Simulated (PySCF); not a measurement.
# HfCl4: fields and orbitals, part 3 of 4

For HfCl4, the scripts below analyse its density (charges, bond critical points, surface potential), localise its valence orbitals, compute its lowest excited states, see where an electron leaves and enters and measure its response to a uniform field.

PySCF 2.14.0; Gaussian basis, gas phase.

### Step 8. Removing and adding an electron (B3LYP/def2-svpd)

Contents of input.py:

```python
import numpy as np
from pyscf import gto, scf, dft
from pyscf.scf import atom_ks, atom_hf
from scipy.linalg import block_diag

def solve(mol, dm0=None, hcore=None):
    mf = (dft.UKS if mol.spin else dft.RKS)(mol, xc='b3lyp')
    mf.grids.level = 3
    mf = mf.density_fit(auxbasis='def2-universal-jkfit')
    mf.conv_tol, mf.max_cycle = 1e-8, 80
    if hcore is not None:
        mf.get_hcore = lambda *args: hcore
    mf.kernel(dm0)
    if not mf.converged:
        mf = mf.newton().run(mf.mo_coeff, mf.mo_occ, max_cycle=30)
    assert mf.converged, 'SCF not converged'
    return mf

mol = gto.M(atom='''
Cl     1.29619    -0.99529    -1.53757
Hf    -0.00014    -0.00001     0.00010
Cl     1.29617     0.99530     1.53739
Cl    -1.29590    -1.53831     0.99463
Cl    -1.29588     1.53834    -0.99486
''', basis='def2-svpd', ecp={'Hf': 'def2-svpd'}, charge=0, spin=0, verbose=4)
mf = solve(mol)
out = dict(e0=mf.e_tot, dm0=mf.make_rdm1(), c=mf.mo_coeff, occ=mf.mo_occ, eps=mf.mo_energy)
for name, dq, spin in [('cation', 1, 1), ('anion', -1, 1)]:
    ion = mol.copy().set(charge=mol.charge + dq, spin=spin).build()
    mi = solve(ion)
    if spin and dq > 0 and mol.nao < 130:
        c, _, stable, _ = mi.stability(return_status=True)
        if not stable:
            mi = solve(ion, mi.make_rdm1(c, mi.mo_occ))
    print(name, 'vertical energy change / eV', (mi.e_tot - mf.e_tot) * 27.211386)
    out.update({'e_' + name: mi.e_tot, 'dm_' + name: mi.make_rdm1(), 's2_' + name: mi.spin_square()[0], 'eps_' + name: mi.mo_energy, 'occ_' + name: mi.mo_occ})
# spherically averaged free atoms, for the promolecule
atom_ks.AtomSphAverageRKS.init_guess_by_vsap = lambda self, mol=None: self.init_guess_by_minao(mol)  # core potentials
atm = atom_ks.get_atm_nrks(mol, xc='b3lyp')
pro = block_diag(*[(atm[a[0]][2] * atm[a[0]][3]) @ atm[a[0]][2].T for a in mol._atom])
np.savez('result.npz', pro=pro, **out)
```

Run with:

```
OMP_NUM_THREADS=1 python input.py
```

What it wrote:

```text
[ENV] PYSCF_TMPDIR <dir>
[ENV] PYSCF_MAX_MEMORY 1650
[INPUT] verbose = 4
[INPUT] num. atoms = 5
[INPUT] num. electrons = 80
[INPUT] charge = 0
[INPUT] spin (= nelec alpha-beta = 2S) = 0
[INPUT] symmetry False subgroup None
[INPUT] Mole.unit = angstrom
[INPUT] Symbol           X                Y                Z      unit          X                Y                Z       unit  Magmom
[INPUT]  1 Cl     1.296190000000  -0.995290000000  -1.537570000000 AA    2.449444105400  -1.880825514518  -2.905586197348 Bohr   0.0
[INPUT]  2 Hf    -0.000140000000  -0.000010000000   0.000100000000 AA   -0.000264561657  -0.000018897261   0.000188972612 Bohr   0.0
[INPUT]  3 Cl     1.296170000000   0.995300000000   1.537390000000 AA    2.449406310877   1.880844411780   2.905246046645 Bohr   0.0
[INPUT]  4 Cl    -1.295900000000  -1.538310000000   0.994630000000 AA   -2.448896084824  -2.906984594680   1.879578295276 Bohr   0.0
[INPUT]  5 Cl    -1.295880000000   1.538340000000  -0.994860000000 AA   -2.448858290301   2.907041286463  -1.880012932285 Bohr   0.0

nuclear repulsion = 442.860365058305
number of shells = 57
number of NR pGTOs = 240
number of NR cGTOs = 143
basis = def2-svpd
ecp = {'Hf': 'def2-svpd'}

******** <class 'pyscf.df.df_jk.DFRKS'> ********
method = DFRKS
initial guess = minao
damping factor = 0
level_shift factor = 0
DIIS = <class 'pyscf.scf.diis.CDIIS'>
diis_start_cycle = 1
diis_space = 8
diis_damp = 0
SCF conv_tol = 1e-08
SCF conv_tol_grad = None
SCF max_cycles = 80
direct_scf = False
XC library pyscf.dft.libxc version 7.0.0
    S. Lehtola, C. Steigemann, M. J.T. Oliveira, and M. A.L. Marques.,  SoftwareX 7, 1–5 (2018)
XC functionals = b3lyp
    P. J. Stephens, F. J. Devlin, C. F. Chabalowski, and M. J. Frisch.,  J. Phys. Chem. 98, 11623 (1994)
radial grids:
    Treutler-Ahlrichs [JCP 102, 346 (1995); DOI:10.1063/1.469408] (M4) radial grids

becke partition: Becke, JCP 88, 2547 (1988); DOI:10.1063/1.454033
pruning grids: <function nwchem_prune at 0x76f635f83600>
grids dens level: 3
symmetrized grids: False
atomic radii adjust function: <function treutler_atomic_radii_adjust at 0x76f635f83ba0>
small_rho_cutoff = 0
Set gradient conv threshold to 0.0001
Initial guess from minao.
tot grids = 99312
******** <class 'pyscf.df.df.DF'> ********
auxbasis = def2-universal-jkfit
init E= -1876.24997202243
[... the frontier-level lines of each cycle are left out ...]
cycle= 1 E= -1888.3827895624  delta_E= -12.1  |g|= 0.965  |ddm|= 7.54
cycle= 2 E= -1888.06734738179  delta_E= 0.315  |g|= 1.32  |ddm|= 2.43
cycle= 3 E= -1888.64032034084  delta_E= -0.573  |g|= 0.143  |ddm|= 1.47
cycle= 4 E= -1888.64527370226  delta_E= -0.00495  |g|= 0.0402  |ddm|= 0.243
cycle= 5 E= -1888.64563513407  delta_E= -0.000361  |g|= 0.0102  |ddm|= 0.0649
cycle= 6 E= -1888.6456621273  delta_E= -2.7e-05  |g|= 0.00106  |ddm|= 0.0139
cycle= 7 E= -1888.64566245333  delta_E= -3.26e-07  |g|= 5.06e-05  |ddm|= 0.00119
cycle= 8 E= -1888.64566245416  delta_E= -8.3e-10  |g|= 1.88e-05  |ddm|= 8.64e-05
Extra cycle  E= -1888.64566245405  delta_E= 1.06e-10  |g|= 2.64e-05  |ddm|= 5.73e-05
converged SCF energy = -1888.64566245405

******** <class 'pyscf.df.df_jk.DFUKS'> ********
method = DFUKS
initial guess = minao
damping factor = 0
level_shift factor = 0
DIIS = <class 'pyscf.scf.diis.CDIIS'>
diis_start_cycle = 1
diis_space = 8
diis_damp = 0
SCF conv_tol = 1e-08
SCF conv_tol_grad = None
SCF max_cycles = 80
direct_scf = False
number electrons alpha = 40  beta = 39
XC library pyscf.dft.libxc version 7.0.0
    S. Lehtola, C. Steigemann, M. J.T. Oliveira, and M. A.L. Marques.,  SoftwareX 7, 1–5 (2018)
XC functionals = b3lyp
    P. J. Stephens, F. J. Devlin, C. F. Chabalowski, and M. J. Frisch.,  J. Phys. Chem. 98, 11623 (1994)
radial grids:
    Treutler-Ahlrichs [JCP 102, 346 (1995); DOI:10.1063/1.469408] (M4) radial grids

becke partition: Becke, JCP 88, 2547 (1988); DOI:10.1063/1.454033
pruning grids: <function nwchem_prune at 0x76f635f83600>
grids dens level: 3
symmetrized grids: False
atomic radii adjust function: <function treutler_atomic_radii_adjust at 0x76f635f83ba0>
small_rho_cutoff = 0
Set gradient conv threshold to 0.0001
tot grids = 99312
******** <class 'pyscf.df.df.DF'> ********
auxbasis = def2-universal-jkfit
init E= -1876.24997202243



cycle= 1 E= -1887.99788038413  delta_E= -11.7  |g|= 0.644  |ddm|= 5.36
cycle= 2 E= -1887.63391388161  delta_E= 0.364  |g|= 0.932  |ddm|= 1.79
cycle= 3 E= -1888.18270772943  delta_E= -0.549  |g|= 0.233  |ddm|= 1.31
cycle= 4 E= -1888.18583238899  delta_E= -0.00312  |g|= 0.216  |ddm|= 0.719
cycle= 5 E= -1888.21954236909  delta_E= -0.0337  |g|= 0.0519  |ddm|= 0.447
cycle= 6 E= -1888.22073391587  delta_E= -0.00119  |g|= 0.0358  |ddm|= 0.115
cycle= 7 E= -1888.22165209767  delta_E= -0.000918  |g|= 0.00778  |ddm|= 0.0602
cycle= 8 E= -1888.22168302397  delta_E= -3.09e-05  |g|= 0.00745  |ddm|= 0.0247
cycle= 9 E= -1888.22175297962  delta_E= -7e-05  |g|= 0.00285  |ddm|= 0.0222
cycle= 10 E= -1888.22178982438  delta_E= -3.68e-05  |g|= 0.00193  |ddm|= 0.019
...
cycle= 4 E= -1888.64985152804  delta_E= -0.0144  |g|= 0.0302  |ddm|= 0.166
cycle= 5 E= -1888.65035926239  delta_E= -0.000508  |g|= 0.00315  |ddm|= 0.0678
cycle= 6 E= -1888.65036831084  delta_E= -9.05e-06  |g|= 0.00204  |ddm|= 0.0105
cycle= 7 E= -1888.65037312325  delta_E= -4.81e-06  |g|= 0.0006  |ddm|= 0.0065
cycle= 8 E= -1888.65037769237  delta_E= -4.57e-06  |g|= 0.000527  |ddm|= 0.00981
cycle= 9 E= -1888.65038068527  delta_E= -2.99e-06  |g|= 0.000519  |ddm|= 0.00643
cycle= 10 E= -1888.65038396103  delta_E= -3.28e-06  |g|= 0.000518  |ddm|= 0.0069
cycle= 11 E= -1888.65038546539  delta_E= -1.5e-06  |g|= 0.000518  |ddm|= 0.00309
cycle= 12 E= -1888.65040025847  delta_E= -1.48e-05  |g|= 0.000514  |ddm|= 0.0303
cycle= 13 E= -1888.6504210236  delta_E= -2.08e-05  |g|= 0.000495  |ddm|= 0.0428
cycle= 14 E= -1888.65039394331  delta_E= 2.71e-05  |g|= 0.000699  |ddm|= 0.06
cycle= 15 E= -1888.65022892235  delta_E= 0.000165  |g|= 0.0158  |ddm|= 0.578
cycle= 16 E= -1888.65041202345  delta_E= -0.000183  |g|= 0.00906  |ddm|= 0.109
cycle= 17 E= -1888.65049332074  delta_E= -8.13e-05  |g|= 0.00303  |ddm|= 0.136
cycle= 18 E= -1888.65039035636  delta_E= 0.000103  |g|= 0.0094  |ddm|= 0.182
cycle= 19 E= -1888.65049272936  delta_E= -0.000102  |g|= 0.00254  |ddm|= 0.136
cycle= 20 E= -1888.65049877587  delta_E= -6.05e-06  |g|= 0.000944  |ddm|= 0.0921
cycle= 21 E= -1888.65050122918  delta_E= -2.45e-06  |g|= 0.000385  |ddm|= 0.0441
cycle= 22 E= -1888.65050129025  delta_E= -6.11e-08  |g|= 0.000305  |ddm|= 0.0149
cycle= 23 E= -1888.65050142797  delta_E= -1.38e-07  |g|= 3.3e-05  |ddm|= 0.00936
cycle= 24 E= -1888.65050142998  delta_E= -2.01e-09  |g|= 4.17e-06  |ddm|= 0.00211
Extra cycle  E= -1888.65050143  delta_E= -1.64e-11  |g|= 3.33e-06  |ddm|= 0.000145
converged SCF energy = -1888.65050143  <S^2> = 0.75143592  2S+1 = 2.0014354
anion vertical energy change / eV -0.131675242307476
Spherically averaged atomic KS for {'Hf', 'Cl'}

******** <class 'pyscf.scf.atom_ks.AtomSphAverageRKS'> ********
method = AtomSphAverageRKS
initial guess = vsap
damping factor = 0
level_shift factor = 0
diis_start_cycle = 1
diis_space = 12
SCF conv_tol = 1e-09
SCF conv_tol_grad = None
SCF max_cycles = 50
direct_scf = True
direct_scf_tol = 1e-13
XC library pyscf.dft.libxc version 7.0.0
    S. Lehtola, C. Steigemann, M. J.T. Oliveira, and M. A.L. Marques.,  SoftwareX 7, 1–5 (2018)
XC functionals = b3lyp
    P. J. Stephens, F. J. Devlin, C. F. Chabalowski, and M. J. Frisch.,  J. Phys. Chem. 98, 11623 (1994)
radial grids:
    Treutler-Ahlrichs [JCP 102, 346 (1995); DOI:10.1063/1.469408] (M4) radial grids

becke partition: Becke, JCP 88, 2547 (1988); DOI:10.1063/1.454033
pruning grids: <function nwchem_prune at 0x76f635f83600>
grids dens level: 3
symmetrized grids: False
atomic radii adjust function: <function treutler_atomic_radii_adjust at 0x76f635f83ba0>
User specified grid scheme (100, 434)
small_rho_cutoff = 0
Set gradient conv threshold to 3.16228e-05
tot grids = 23744
init E= -17.0772692292741
cycle= 1 E= -17.1098773039312  delta_E= -0.0326  |g|=    0  |ddm|= 0.126
cycle= 2 E= -17.1098957512556  delta_E= -1.84e-05  |g|=    0  |ddm|= 0.00857
cycle= 3 E= -17.1098961095309  delta_E= -3.58e-07  |g|=    0  |ddm|= 0.00307
cycle= 4 E= -17.1098963651805  delta_E= -2.56e-07  |g|=    0  |ddm|= 0.0017
cycle= 5 E= -17.1098963785286  delta_E= -1.33e-08  |g|=    0  |ddm|= 0.000711
cycle= 6 E= -17.109896392669  delta_E= -1.41e-08  |g|=    0  |ddm|= 0.000354
cycle= 7 E= -17.109896393121  delta_E= -4.52e-10  |g|=    0  |ddm|= 3.43e-05
Extra cycle  E= -17.1098963931611  delta_E= -4.01e-11  |g|=    0  |ddm|= 3.86e-05
Atomic HF for atom  Cl  converged. SCF energy = -17.1098963931611

******** <class 'pyscf.scf.atom_ks.AtomSphAverageRKS'> ********
method = AtomSphAverageRKS
initial guess = vsap
damping factor = 0
level_shift factor = 0
diis_start_cycle = 1
diis_space = 12
SCF conv_tol = 1e-09
SCF conv_tol_grad = None
SCF max_cycles = 50
direct_scf = True
direct_scf_tol = 1e-13
XC library pyscf.dft.libxc version 7.0.0
    S. Lehtola, C. Steigemann, M. J.T. Oliveira, and M. A.L. Marques.,  SoftwareX 7, 1–5 (2018)
XC functionals = b3lyp
    P. J. Stephens, F. J. Devlin, C. F. Chabalowski, and M. J. Frisch.,  J. Phys. Chem. 98, 11623 (1994)
radial grids:
    Treutler-Ahlrichs [JCP 102, 346 (1995); DOI:10.1063/1.469408] (M4) radial grids

becke partition: Becke, JCP 88, 2547 (1988); DOI:10.1063/1.454033
pruning grids: <function nwchem_prune at 0x76f635f83600>
grids dens level: 3
symmetrized grids: False
atomic radii adjust function: <function treutler_atomic_radii_adjust at 0x76f635f83ba0>
User specified grid scheme (100, 434)
small_rho_cutoff = 0
Set gradient conv threshold to 3.16228e-05
tot grids = 23792
init E= 407.428399229059
cycle= 1 E= 395.149748831194  delta_E= -12.3  |g|=    0  |ddm|= 6.45
cycle= 2 E= 395.135243757578  delta_E= -0.0145  |g|=    0  |ddm|= 2.54
cycle= 3 E= 395.070394599386  delta_E= -0.0648  |g|=    0  |ddm|= 1.04
cycle= 4 E= 395.070219797226  delta_E= -0.000175  |g|=    0  |ddm|= 0.234
cycle= 5 E= 395.069799768587  delta_E= -0.00042  |g|=    0  |ddm|= 0.0931
cycle= 6 E= 395.069798340663  delta_E= -1.43e-06  |g|=    0  |ddm|= 0.0189
cycle= 7 E= 395.06979477991  delta_E= -3.56e-06  |g|=    0  |ddm|= 0.00858
cycle= 8 E= 395.069794771  delta_E= -8.91e-09  |g|=    0  |ddm|= 0.00147
cycle= 9 E= 395.069794748537  delta_E= -2.25e-08  |g|=    0  |ddm|= 0.000684
cycle= 10 E= 395.069794748481  delta_E= -5.54e-11  |g|=    0  |ddm|= 0.00011
Extra cycle  E= 395.069794748444  delta_E= -3.74e-11  |g|=    0  |ddm|= 8.97e-05
Atomic HF for atom  Hf  converged. SCF energy = 395.069794748444
```

Wall time 57 s (1 thread of AMD EPYC 9R14 (Zen 4), shared host); peak memory 0.72 GiB.

[end of part 3 of 4]
